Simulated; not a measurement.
# SnP3: a trial structure relaxed, part 2 of 2

Where does SnP3 go from the start given, structure reported for this formula (R-3m, No. 166)?

DFT r2SCAN, scalar-relativistic, plane waves, PAW.

## 4. Variant: xc pbe, mixing.algorithm anderson, mixing.beta 0.9, mixing.ndim 8

input.yaml reads:

```yaml
crystal:
  lattice:
    - [3.6963277652, 2.1340758303, 3.5969687625]
    - [-3.6963277652, 2.1340758303, 3.5969687625]
    - [0.0, -4.2681516605, 3.5969687625]
  atoms:
    - { symbol: Sn, position: [0.2537719471, 0.2537719471, 0.2537719471] }
    - { symbol: Sn, position: [0.7462280529, 0.7462280529, 0.7462280529] }
    - { symbol: P, position: [0.7984753116, 0.2590632472, 0.7984753116] }
    - { symbol: P, position: [0.7984753116, 0.7984753116, 0.2590632472] }
    - { symbol: P, position: [0.2590632472, 0.7984753116, 0.7984753116] }
    - { symbol: P, position: [0.2015246884, 0.7409367528, 0.2015246884] }
    - { symbol: P, position: [0.7409367528, 0.2015246884, 0.2015246884] }
    - { symbol: P, position: [0.2015246884, 0.2015246884, 0.7409367528] }
basis:
  ecutwfc: 500
kpoints:
  mp_grid: { grid: [6, 6, 6] }
hamiltonian:
  xc: pbe
scf:
  occupations: { method: gaussian, width: 0.1 }
  mixing: { algorithm: anderson, beta: 0.9, ndim: 8 }
output:
  forces: true
  eigenvalues: true
  stress: true
```

The run is started by

```
dft run input.yaml --threads 1 --pin off --max-ram 2560MiB --backend cpu --events-out ev --progress --plain --runs-dir out
```

Standard output, cut to the lines that bear on the results:

```text
Warning: RAYON_NUM_THREADS=1 ignored (pool sized by the plan → 1); use --threads N
[...]
Pseudopotentials: kind: paw
Pseudopotential: Sn, paw, valence charge 14, recommended cutoff 420 eV (normal), Sn.paw
Pseudopotential: P, paw, valence charge 5, recommended cutoff 420 eV (normal), P.paw
Functional definition: PBE
[...]
Crystal: 8 atoms, lattice volume = 170.243 Å³
Basis set: ecut = 500 eV, 4369 PW (Γ), exchange–correlation on 90×90×90 points (8 copies of the dense FFT grid, shifted against one another)
Bands: 37, of which v1, the nominal top of the filled ones, is band 29 counted from 1 (28 counted from 0)
Symmetry: 12 space group operations
Space group: R-3m (ITA 166), of the structure as read, at distance tolerance 5.5e-5 Å
k-points: 32 of 216
[...]
SCF iter   1: F=—  HF=-16582.787429 eV  |F-HF|=—  |Δ(HF+E_count)|=         —  Δρ=2.17e-3  dr2=8.38e-3  ethr=1.77e-3  ⟨swp⟩=9.6  Hψ=6505  notcnv=0
[...]
Free energy (F): -16582.784953 eV
[...]
E sigma→0 (E₀):  -16582.779188 eV
Entropy (-TS):   -0.011532 eV (-1.441 meV/atom)
Fermi energy:    8.598707 eV
[...]
--- Forces (eV/Å), atoms counted from 1 ---
  atom   1  Sn     0.00000000    -0.00000000    -0.09472033
  atom   2  Sn     0.00000000     0.00000000     0.09472033
  atom   3  P     -0.04660507     0.02690745    -0.18884293
  atom   4  P      0.00000000    -0.05381490    -0.18884293
  atom   5  P      0.04660507     0.02690745    -0.18884293
  atom   6  P      0.04660507    -0.02690745     0.18884293
  atom   7  P     -0.04660507    -0.02690745     0.18884293
  atom   8  P     -0.00000000     0.05381490     0.18884293
[...]
--- Stress (GPa, compression-positive) ---
        1.454890       0.000000      -0.000000
        0.000000       1.454890      -0.000000
       -0.000000      -0.000000       1.230251
  P = ⅓ Tr σ = 1.3800 GPa (13.800 kbar)
--- Band table (eV; the first three rows and the last of 32) ---
[...]
```

Run time: 16 s. Hardware: 1 thread of Intel Xeon Platinum 8488C (Sapphire Rapids), shared host; peak memory 0.57 GiB.

| run | ending | energy change | pressure (GPa) | gap (eV) | force (eV/Å) | cycles | time |
| --- | --- | --- | --- | --- | --- | --- | --- |
| step 3 | converged | - | 0.0 | 0.00 | 0.01 | - | 2.7 min |
| variant | converged | not comparable | 1.4 | 0.00 | 0.20 | 7 | 16 s |

A change of functional puts the total energy on another scale; the pressure goes from 0.0 to 1.4 GPa and the largest force goes from 0.01 to 0.20 eV/Å. At this fixed cell a higher pressure means that this functional prefers a larger volume than the reference.

## 5. Results

What follows sums up all 2 parts. Changes of volume or cell count from the first structure of part 1.

Formation energies count from the elements, computed with the same settings in runs not shown here.

| quantity | value |
| --- | --- |
| cell (conventional) | a = 7.393 Å, b = 7.393 Å, c = 10.791 Å, α = 90.00°, β = 90.00°, γ = 120.00° |
| space group | R-3m (No. 166) |
| volume | 21.28 Å³/atom |
| gap on the mesh | none (metal) |
| formation energy from the elements | -0.026 eV/atom |

The space group stayed R-3m, and from the first guess the volume went from 20.65 to 21.28 Å³/atom. With -0.03 eV/atom it lies under the elements, which doesn't yet make it stable against other compounds of them.
